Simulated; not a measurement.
**AlCu3: optical response**

This session takes AlCu3 and sets out to relax to small forces and stress, compute the optical spectrum, derive Seebeck coefficients and conductivity over τ and compute the clamped-ion elastic constants.

Program: an electronic-structure code. Level of theory: DFT PBE, scalar-relativistic, plane waves, PAW. These are calculated values, not measurements.

2 further runs of the same task are left out: 2 that didn't finish.

## 1. The starting structure

Symmetry: Pmmn, No. 59, orthorhombic system. Conventional cell: a = 4.238 Å, b = 5.200 Å, c = 4.539 Å, α = 90.00°, β = 90.00°, γ = 90.00°. Al (site symmetry mm2) is surrounded by 12 Cu at 2.60 to 2.62 Å. Around Cu (site symmetry mm2) lie 4 Al at 2.60 Å and 8 Cu at 2.60 to 2.62 Å. Cu (site symmetry m) is surrounded by 8 Cu at 2.59 to 2.62 Å and 4 Al at 2.60 to 2.62 Å.

Structure file:

```xyz
8
Lattice="4.2376 0.0000 0.0000 0.0000 5.2004 0.0000 0.0000 0.0000 4.5387" Properties=species:S:1:pos:R:3 pbc="T T T"
Al    0.0000    0.0000    3.0209
Al    2.1188    2.6002    1.5179
Cu    0.0000    2.6002    3.0262
Cu    2.1188    0.0000    1.5126
Cu    0.0000    1.3051    0.7477
Cu    0.0000    3.8953    0.7477
Cu    2.1188    1.2951    3.7910
Cu    2.1188    3.9053    3.7910
```

It goes back to an entry of the Materials Project, which need not be the stable form.

It is the result of an earlier relaxation at this level (volume 12.50 Å³/atom; gap on the mesh: none (metal)).

## 2. A stricter relaxation, with the smearing for a metal

The response runs start from a cell at rest, found with their own mesh and filling of the bands.

Contents of input.yaml:

```yaml
crystal:
  lattice:
    - [4.237586349, 0.0, 0.0]
    - [0.0, 5.2004452252, 0.0]
    - [0.0, 0.0, 4.5387455936]
  atoms:
    - { symbol: Al, position: [0.0, 0.0, 0.6655731056] }
    - { symbol: Al, position: [0.5, 0.5, 0.3344268944] }
    - { symbol: Cu, position: [0.0, 0.5, 0.6667402641] }
    - { symbol: Cu, position: [0.5, 0.0, 0.3332597359] }
    - { symbol: Cu, position: [0.0, 0.2509593801, 0.1647467208] }
    - { symbol: Cu, position: [0.0, 0.7490406199, 0.1647467208] }
    - { symbol: Cu, position: [0.5, 0.2490406199, 0.8352532792] }
    - { symbol: Cu, position: [0.5, 0.7509593801, 0.8352532792] }
basis:
  ecutwfc: 420
kpoints:
  mp_grid: { grid: [8, 8, 8] }
hamiltonian:
  xc: pbe
scf:
  occupations: { method: fermi_dirac, width: 0.15 }
output:
  forces: true
  stress: true
  eigenvalues: true
  write_density: true
  write_potential: true
  elf: true
  volumetric_format: npy
relax:
  adjacent_minimum: "off"
  f_tol: 0.001
  max_steps: 60
  cell: { stress_tol: 0.01 }
```

Launch:

```bash
dft run input.yaml --threads 4 --pin off --max-ram 12288MiB --backend cpu --events-out ev --progress --plain --runs-dir out
```

What it wrote (excerpt; [...] marks lines left out):

```text
Warning: RAYON_NUM_THREADS=4 ignored (pool sized by the plan → 4); use --threads N
band count auto-derived: 73 (N_el = 120.0; filled up to band 60; 72 by the electrons, moments and atoms)
[...]
Pseudopotentials: kind: paw
Pseudopotential: Al, paw, valence charge 3, recommended cutoff 420 eV (normal), Al.paw
Pseudopotential: Cu, paw, valence charge 19, recommended cutoff 420 eV (normal), Cu.paw
Functional definition: PBE
[...]
Crystal: 8 atoms, lattice volume = 100.022 Å³
Basis set: ecut = 420 eV, 1993 PW (Γ), exchange–correlation on 60×72×64 points (8 copies of the dense FFT grid, shifted against one another)
Bands: 73, of which v1, the nominal top of the filled ones, is band 60 counted from 1 (59 counted from 0)
Symmetry: 8 space group operations
Space group: Pmmn (ITA 59), of the structure as read, at distance tolerance 4.6e-5 Å
k-points: 125 of 512
[...]
SCF iter   1: F=—  HF=-40827.686514 eV  |F-HF|=—  |Δ(HF+E_count)|=         —  Δρ=1.92e-3  dr2=2.45e-3  ethr=1.77e-3  ⟨swp⟩=5.3  Hψ=33153  notcnv=0  defer=82
[...]
relax step   1: F+E_penalty+E_count = -40827.68687686 eV  Δ(F+E_penalty+E_count) = +0.000e0 eV  max|allowed force component| = 6.750e-3 eV/Å  Δτ_max = 0.0000 Å  P = +0.078 GPa  Ω = 100.022 Å³  (7 SCF iters, dr2 threshold 1.00e-7 eV, accepted)
[...]
  atom   2  Al     0.00000000     0.00000000    -0.00008567
  atom   3  Cu     0.00000000     0.00000000     0.00000867
  atom   4  Cu     0.00000000     0.00000000    -0.00000867
  atom   5  Cu     0.00000000    -0.00005167     0.00030025
  atom   6  Cu    -0.00000000     0.00005167     0.00030025
  atom   7  Cu     0.00000000     0.00005167    -0.00030025
  atom   8  Cu     0.00000000    -0.00005167    -0.00030025
[...]
--- Stress (GPa, compression-positive) ---
        0.007550       0.000000       0.000000
        0.000000       0.001623       0.000000
        0.000000       0.000000       0.000602
  P = ⅓ Tr σ = 0.0033 GPa (0.033 kbar)
--- Band table (eV; the first three rows and the last of 125) ---
[...]
--- Relaxed structure (3 steps of the walk, 3 accepted, 1 SCFs on fresh bases) ---
  F+E_penalty+E_count = -40827.68693565 eV   max|allowed force component| = 3.003e-4 eV/Å   (the final SCF, on the basis selected at the relaxed cell)
  cell:  # Å, volume = 100.0796 Å³
    - [4.236323996209029, 0.0, 0.0]
    - [0.0, 5.205265811272332, 0.0]
    - [0.0, 0.0, 4.538513925916137]
  atoms:
    - { symbol: Al, position: [4.4383543045901475e-37, 0.0, 0.6655064366036215] }
    - { symbol: Al, position: [0.5, 0.5, 0.3344935633963785] }
    - { symbol: Cu, position: [4.4383543045901475e-37, 0.5, 0.666753653840768] }
    - { symbol: Cu, position: [0.5, 0.0, 0.3332463461592319] }
    - { symbol: Cu, position: [-3.106848013213104e-36, 0.2509558809609549, 0.16457654544964556] }
    - { symbol: Cu, position: [4.4383543045901475e-37, 0.7490441190390451, 0.16457654544964556] }
    - { symbol: Cu, position: [0.5, 0.2490441190390451, 0.8354234545503543] }
    - { symbol: Cu, position: [0.5, 0.7509558809609548, 0.8354234545503543] }
```

It took 99 s on 4 threads of Intel Xeon at 2.70GHz, shared host; peak memory 0.99 GiB.

Step by step:

| step | E - E(step 1) (eV/cell) | largest force component (eV/Å) | pressure (GPa) | volume (Å³) |
| --- | --- | --- | --- | --- |
| 1 | 0.0000 | 0.0067 | 0.08 | 100.02 |
| 2 | 0.0000 | 0.0038 | 0.03 | 100.06 |
| 3 | 0.0000 | 0.0003 | 0.00 | 100.08 |
| 4 | -0.0001 | 0.0003 | 0.00 | 100.08 |

Step 1 is the start. Step 4 repeats the geometry before it on a plane-wave basis chosen anew for that cell, so its energy need not be comparable with the rows above.

|  | before | after | change |
| --- | --- | --- | --- |
| a (Å) | 4.238 | 4.236 | 0.0 % |
| b (Å) | 5.200 | 5.205 | +0.1 % |
| c (Å) | 4.539 | 4.539 | 0.0 % |
| volume (Å³/atom) | 12.50 | 12.51 | +0.1 % |
| shortest distance (Å) | 2.590 | 2.592 | +0.1 % |
| space group (0.01 Å) | Pmmn | Pmmn | same |

Forces and stress were held to the start's 8 operations: a distortion of lower symmetry was not tested.

Density in a lattice plane of the grid's cell (edges 5.21 and 4.54 Å, at 0.000 of the third edge), which holds Al and Cu.

Ten even steps from ' ' (0.04 e/Å³) to '@' (62.32 e/Å³):
```
                                                
                                                
                                                
                        ..                      
                    ..--++--..                  
                    ::**@@**::                  
                    ..--++--..                  
                      ......                    
                                                
                                                
                                                
                                                
          ......                  ......        
        ..--++--..              ..--++--..      
        ::**@@**::              ::**@@**::      
        ..==**==..              ..==**==..      
          ......                  ......        
                                                
```
Columns run along the first of these edges and rows up along the second, over one cell in 24 and 18 even steps from the bottom left corner. Atoms in the plane (fractional): Al at (0.00, 0.67), Cu at (0.50, 0.67), Cu at (0.25, 0.16), Cu at (0.75, 0.16).

ELF in the same plane.

Ten even steps from ' ' (0.03) to '@' (0.91):
```
======--::::......::::::::::::::......::::--====
++++++++==----::::::..........::::::----==++++++
::--==++++++==--::..............::--==++++++==--
    ::==++++==::....::------::....::==++++==::  
      ::++++==::..::--**##**--::..::==++++::    
::..  ..==++==::..::==%%@@%%==::..::==++==..  ..
..    ::==++==::..::--**%%**--::..::==++==::    
    ..--++==--::....::------::....::--==++--..  
----==++++==--::::..............::::--==++++==--
++++++++==--::::::::..........::::::::--==++++++
++++==--::........::::::::::::::........::--==++
==--::::............::::--::::............::::--
--::....::------::....::::::....::------::....::
::::..::--**%%**--::....::....::--**%%**--::..::
::....::==%%@@%%==::....::....::==%%@@%%==::....
::....::--**%%**--::....::....::--**%%**--::....
--::....::------::....::::::....::------::....::
----::................::::::................::--
```
Columns run along the first of these edges and rows up along the second, over one cell in 24 and 18 even steps from the bottom left corner. Atoms in the plane (fractional): Al at (0.00, 0.67), Cu at (0.50, 0.67), Cu at (0.25, 0.16), Cu at (0.75, 0.16).

Both are smooth fields of the valence electrons: close to the nuclei they are not physical.

Maxima of ELF outside the ion cores: 0.57 beside Al, off the lines to its neighbours, 1.0 Å from Al; 0.57 on the Al–Cu line, 1.1 Å from Al.

## 3. Optical spectrum

Contents of input.yaml:

```yaml
crystal:
  lattice:
    - [4.2363239962, 0.0, 0.0]
    - [0.0, 5.2052658113, 0.0]
    - [0.0, 0.0, 4.5385139259]
  atoms:
    - { symbol: Al, position: [0.0, 0.0, 0.6655064366] }
    - { symbol: Al, position: [0.5, 0.5, 0.3344935634] }
    - { symbol: Cu, position: [0.0, 0.5, 0.6667536538] }
    - { symbol: Cu, position: [0.5, 0.0, 0.3332463462] }
    - { symbol: Cu, position: [0.0, 0.250955881, 0.1645765454] }
    - { symbol: Cu, position: [0.0, 0.749044119, 0.1645765454] }
    - { symbol: Cu, position: [0.5, 0.249044119, 0.8354234546] }
    - { symbol: Cu, position: [0.5, 0.750955881, 0.8354234546] }
basis:
  ecutwfc: 420
kpoints:
  mp_grid: { grid: [8, 8, 8] }
hamiltonian:
  xc: pbe
scf:
  occupations: { method: fermi_dirac, width: 0.15 }
  n_extra_bands: 32
output:
  eigenvalues: true
  optics: { e_range: [0, 14], sigma: 0.1, nscf_kmesh: { grid: [14, 12, 14] } }
checkpoint:
  read: start.run
  write: ck
  compress: false
  write_wavefunctions: false
  write_every: 100000
```

Launch:

```bash
dft run input.yaml --threads 4 --pin off --max-ram 12288MiB --backend cpu --events-out ev --progress --plain --runs-dir out
```

What it wrote:

```text
Warning: checkpoint.read: basis.xc_grid differs: saved 2, current 1 (points along each axis for each point of the dense box; where the key is left out runs that use forces, runs that use the stress, dielectric runs by a finite field, finite-displacement phonons, runs of phonons.displacement_patterns under a GGA or a meta-GGA, phonons by method: dfpt, dielectric runs by the response, runs on support functions, runs on PAW files under a meta-GGA or a hybrid on one, runs at kind: all_electron or under a hybrid on a GGA, runs under a text's formulas of a gradient, and runs on PAW files that evaluate rPW86 or Becke's exchange or LYP's correlation can take a finer level, which can go by the root key accuracy; a number is taken as typed: the saved number, typed, holds this deck to the state's level, where the deck is accepted there); the SCF iterates at this deck's level from the saved density; a trajectory continued from that state goes on on another energy surface; basis.xc_grid: 2, typed and accepted, keeps it on the saved one
Warning: RAYON_NUM_THREADS=4 ignored (pool sized by the plan → 4); use --threads N
scf.n_extra_bands = 32 over 60 filled bands (N_el = 120.0): the run solves 92 bands
Engine: dft, x86_64-unknown-linux-gnu
[... 4 set-up lines as earlier in the session ...]
  parameter kappa = 0.804
  parameter beta = 0.06672455060314922
  exchange = pbe_x(kappa = kappa, mu = beta*pi^2/3)
  correlation = pbe_c(beta = beta)
Crystal: 8 atoms, lattice volume = 100.080 Å³
Basis set: ecut = 420 eV, 1993 PW (Γ)
Bands: 92, of which v1, the nominal top of the filled ones, is band 60 counted from 1 (59 counted from 0)
[... 2 set-up lines as earlier in the session ...]
k-points: 125 of 512
Non-local potential: Al, projectors of the file, l = 0: 2, l = 1: 2, l = 2: 1
Non-local potential: Cu, projectors of the file, l = 0: 3, l = 1: 2, l = 2: 3, l = 3: 1
PAW form: soft (Blöchl's): semilocal exchange-correlation on the pseudo side does not see the compensation charge
PAW one-centre angular grid: Al, 110 points (default); XC on 64 Gauss nodes
PAW one-centre angular grid: Cu, 590 points (default); XC on 64 Gauss nodes
Initial density: read from a saved state, or passed on in memory by an earlier SCF of this step, an earlier step, the calling program or the single point that the run made first
Initial wavefunctions: pseudopotential atomic-orbital guess
Functional: x = pbe(κ = 0.804, μ = 0.2195149727645171), c = pbe(β = 0.06672455060314922)
iter 1 solved again at ethr=3.72e-8 eV; its pass at ethr=3.10e-3 eV (dr2=4.47e-5 eV) is discarded
SCF iter   1: F=—  HF=-40827.686882 eV  |F-HF|=—  |Δ(HF+E_count)|=         —  Δρ=1.92e-6  dr2=2.98e-9  ethr=3.72e-8  ⟨swp⟩=5.8  Hψ=82248  notcnv=0  defer=8
eigensolver tolerance schedule: the retry pair's looser diagonalisation over-reported the residual by 15004.39 of it (diagonalisation noise at 0.22 of the residual, at the tolerance the schedule requests for it); recorded, not acted on — ethr = c·dr2/N_el stays at c = 1.0e-1
preconditioner: auto → Kerker (q_TF=auto, 2.812 Å⁻¹)  [metal: Δε(μ)=0.020 eV  Ē_g=14.836 eV  σ=0.150 eV  W_gap=0.03  n_scr=34 (ndim 8)  ℏωp=31.5 eV  f_vac=0.000  D(μ)=2.52/eV (n_scr^D=18)]
SCF iter   2: F=—  HF=-40827.686883 eV  |F-HF|=—  |Δ(HF+E_count)|=   9.76e-7  Δρ=1.25e-6  dr2=1.50e-9  ethr=2.48e-12  ⟨swp⟩=3.0  Hψ=22322  notcnv=0  defer=6
SCF iter   3: F=—  HF=-40827.686883 eV  |F-HF|=—  |Δ(HF+E_count)|=  4.37e-11  Δρ=2.11e-7  dr2=3.68e-11  ethr=1.25e-12  ⟨swp⟩=2.0  Hψ=13077  notcnv=0  defer=6
SCF iter   4: F=—  HF=-40827.686883 eV  |F-HF|=—  |Δ(HF+E_count)|=  1.46e-11  Δρ=1.64e-7  dr2=1.83e-11  ethr=1.00e-12  ⟨swp⟩=1.0  Hψ=10476  notcnv=0  defer=6
iter 5 did not close the SCF: its close was put off for the readings that it lacked (scf_convergence_deferred on its scf_iter line)
SCF iter   5: F=-40827.686883 eV  HF=-40827.686883 eV  |F-HF|=0.00e0  |Δ(HF+E_count)|=    0.00e0  Δρ=2.32e-8  dr2=5.82e-13  ethr=1.00e-12  ⟨swp⟩=1.0  Hψ=10490  notcnv=0  defer=6
iter 6 did not close the SCF: its close was put off for the readings that it lacked (scf_convergence_deferred on its scf_iter line)
SCF iter   6: F=-40827.686883 eV  HF=-40827.686883 eV  |F-HF|=7.28e-12  |Δ(HF+E_count)|=    0.00e0  Δρ=7.48e-9  dr2=9.42e-14  ethr=1.00e-12  ⟨swp⟩=1.0  Hψ=10468  notcnv=0  defer=6
iter 7 did not close the SCF: its close was put off for the readings that it lacked (scf_convergence_deferred on its scf_iter line)
SCF iter   7: F=-40827.686883 eV  HF=-40827.686883 eV  |F-HF|=7.28e-12  |Δ(HF+E_count)|=  7.28e-12  Δρ=3.15e-9  dr2=1.02e-14  ethr=1.00e-12  ⟨swp⟩=1.0  Hψ=10435  notcnv=0  defer=6
iter 8 did not close the SCF: its close was put off for the readings that it lacked (scf_convergence_deferred on its scf_iter line)
SCF iter   8: F=-40827.686883 eV  HF=-40827.686883 eV  |F-HF|=2.91e-11  |Δ(HF+E_count)|=  7.28e-12  Δρ=1.21e-9  dr2=1.07e-15  ethr=1.00e-12  ⟨swp⟩=1.0  Hψ=10435  notcnv=0  defer=6
SCF iter   9: F=-40827.686883 eV  HF=-40827.686883 eV  |F-HF|=1.46e-11  |Δ(HF+E_count)|=    0.00e0  Δρ=1.22e-9  dr2=1.08e-15  ethr=1.00e-12  ⟨swp⟩=4.7  Hψ=33889  notcnv=0
SCF 1 converged in 9 iterations: F = -40827.686883 eV  dr2 = 1.08e-15
NSCF: frozen V_eff on 448 k-points
Optics k sum: 0 of 448 k-points
[...]
SCF converged after 9 iterations
Free energy (F): -40827.686883 eV
Harris-Foulkes:  -40827.686883 eV  (|F-HF|=1.46e-11)
Internal energy: -40827.501663 eV  (E = F + TS)
E sigma→0 (E₀):  -40827.594273 eV
Entropy (-TS):   -0.185220 eV (-23.153 meV/atom)
Fermi energy:    14.708415 eV
--- Per-component energies (eV) ---
  E_band       = -2381.608069
  E_kinetic    = 1846.759726
  E_local      = -28237.736988  (includes V_loc(G=0)·N_el)
  E_nonlocal   = 2349.785519
  E_hartree    = 12559.944121
  E_xc         = -619.509242
  E_vxc        = -754.996392  (∫ρ·V_xc dr)
  E_paw        = -10904.722417  (= ΣΔE_a)
  E_vpaw       = -2705.309749  (= ΣTr[D̂ρ^β])
  E_aug_tail   = 0.001567  (compensation charges beyond the density's cutoff)
  E_ewald      = -17822.023949
  E_smearing   = -0.185220  (= −TS)
  E_closure    = 0.000000  (closes the sum)
  Σ components = -40827.686883   (vs F -40827.686883, Δ=0.00e0)
--- Band table (eV; the first three rows and the last of 125) ---
  k-point 0: bands = ["-98.3357", "-98.3325", "-98.3253", "-98.3249", "-98.3247", "-98.3212", "-55.7338", "-55.7330", "-55.7326", "-55.7262", "-55.7159", "-55.7138", "-55.7108", "-55.7090", "-55.6979", "-55.6929", "-55.6862", "-55.6859", "-55.6807", "-55.6740", "-55.6527", "-55.6475", "-55.6460", "-55.6454", "4.3281", "8.5400", "9.0281", "9.7445", "9.9721", "10.1393", "10.2548", "10.2816", "10.4182", "10.4362", "10.5196", "10.7073", "10.8592", "11.0023", "11.1556", "11.2011", "11.2554", "11.4203", "11.4593", "11.5153", "11.5852", "11.7789", "11.8727", "11.9312", "12.0772", "12.1172", "12.1479", "12.2508", "12.2769", "12.3380", "12.3475", "12.4907", "12.5832", "13.1288", "13.4865", "14.3769", "16.2597", "17.8691", "18.2648", "18.5940", "18.6535", "19.0941", "19.1083", "19.8681", "20.4209", "20.6605", "21.0179", "22.1778", "22.8622", "25.5631", "25.6623", "25.8143", "26.5348", "26.5375", "26.7662", "27.0310", "27.6000", "27.9579", "29.6584", "32.8910", "32.9716", "33.1184", "34.0206", "34.2368", "34.3198", "34.4743", "34.8718", "35.1851"]
  k-point 1: bands = ["-98.3354", "-98.3325", "-98.3257", "-98.3249", "-98.3244", "-98.3212", "-55.7356", "-55.7327", "-55.7322", "-55.7255", "-55.7156", "-55.7141", "-55.7107", "-55.7087", "-55.6968", "-55.6925", "-55.6863", "-55.6862", "-55.6807", "-55.6736", "-55.6533", "-55.6482", "-55.6460", "-55.6454", "4.4440", "8.4667", "9.1019", "9.4301", "9.9422", "10.1436", "10.2709", "10.4076", "10.4173", "10.4289", "10.5330", "10.6841", "10.8462", "10.9835", "11.1756", "11.1786", "11.2808", "11.4387", "11.4473", "11.4820", "11.6450", "11.7149", "11.7762", "11.8674", "11.9272", "12.0652", "12.0885", "12.2635", "12.3234", "12.3457", "12.5051", "12.5776", "12.7112", "12.8770", "13.4718", "15.3139", "16.2956", "16.8206", "17.0627", "18.8719", "19.2239", "19.4207", "19.5323", "19.8152", "20.1959", "20.6436", "21.0075", "23.0223", "23.8990", "24.7229", "25.0921", "25.3431", "25.7238", "25.9145", "27.6754", "28.4140", "28.5858", "29.0844", "29.6825", "30.5204", "31.9212", "33.1164", "34.1147", "34.1942", "34.3649", "34.9166", "35.6814", "35.7492"]
  k-point 2: bands = ["-98.3349", "-98.3325", "-98.3263", "-98.3249", "-98.3242", "-98.3212", "-55.7379", "-55.7337", "-55.7314", "-55.7236", "-55.7152", "-55.7149", "-55.7107", "-55.7075", "-55.6946", "-55.6914", "-55.6871", "-55.6863", "-55.6807", "-55.6728", "-55.6550", "-55.6499", "-55.6461", "-55.6453", "4.7876", "7.9709", "9.1249", "9.3091", "9.9331", "10.0514", "10.2356", "10.3938", "10.4064", "10.5385", "10.6345", "10.7439", "10.7892", "10.9989", "11.1230", "11.2234", "11.2622", "11.3939", "11.4029", "11.4336", "11.5020", "11.7436", "11.7934", "11.8464", "11.9195", "12.0157", "12.0334", "12.1844", "12.2922", "12.3913", "12.5402", "12.5553", "12.5893", "13.4391", "13.6371", "15.7132", "15.7744", "16.2833", "16.9743", "17.8813", "19.1375", "19.5620", "19.5830", "20.0310", "20.2713", "22.0202", "22.2244", "23.3798", "23.4661", "24.4767", "24.4853", "25.5691", "25.6738", "26.3689", "27.5048", "29.3515", "29.9597", "30.1999", "30.2701", "30.4346", "30.9140", "32.1587", "32.3258", "33.6757", "34.7086", "34.7928", "34.9731", "34.9969"]
  k-point 124: bands = ["-98.3325", "-98.3325", "-98.3249", "-98.3249", "-98.3247", "-98.3247", "-55.7450", "-55.7450", "-55.7155", "-55.7155", "-55.7094", "-55.7094", "-55.7036", "-55.7036", "-55.6961", "-55.6961", "-55.6900", "-55.6900", "-55.6732", "-55.6732", "-55.6592", "-55.6592", "-55.6501", "-55.6501", "8.2547", "8.2547", "8.8829", "8.8829", "9.2092", "9.2092", "9.6710", "9.6710", "10.6275", "10.6275", "10.7483", "10.7483", "10.9295", "10.9295", "11.1361", "11.1361", "11.2049", "11.2049", "11.3877", "11.3877", "11.5352", "11.5352", "11.7821", "11.7821", "11.7836", "11.7836", "12.3425", "12.3425", "12.4223", "12.4223", "12.4269", "12.4269", "12.5160", "12.5160", "12.7888", "12.7888", "12.8661", "12.8661", "21.2506", "21.2506", "21.6526", "21.6526", "22.2413", "22.2413", "22.4029", "22.4029", "24.2276", "24.2276", "25.0846", "25.0846", "25.2311", "25.2311", "26.2423", "26.2423", "26.4911", "26.4911", "27.3513", "27.3513", "28.5354", "28.5354", "28.8136", "28.8136", "33.3670", "33.3670", "35.3786", "35.3786", "35.7234", "35.7234"]
```

Run time: 28 min. Hardware: 4 threads of Intel Xeon at 2.70GHz, shared host; peak memory 6.4 GiB.

This is the independent-particle response: no local fields and no excitons. The Drude term is undamped. The solved bands cover transitions up to 12.0 eV in what follows. From optics.tsv, light polarised along x:

```csv
E (eV),ε₁,ε₂
0.6,-222.32,8.46
1.2,-46.95,1.48
1.8,-11.42,3.89
2.4,-2.56,9.49
3.0,-2.88,12.95
3.6,-5.91,9.08
4.2,-3.75,6.32
4.8,-2.47,6.20
5.4,-2.43,5.62
6.0,-2.31,4.83
6.6,-2.12,4.33
7.2,-2.02,3.58
7.8,-1.83,3.18
8.4,-1.58,2.68
9.0,-1.26,2.43
9.6,-1.26,2.29
10.2,-1.13,1.94
10.8,-1.04,1.72
11.4,-0.82,1.46
12.0,-0.60,1.35
```

[end of part 1 of 2]
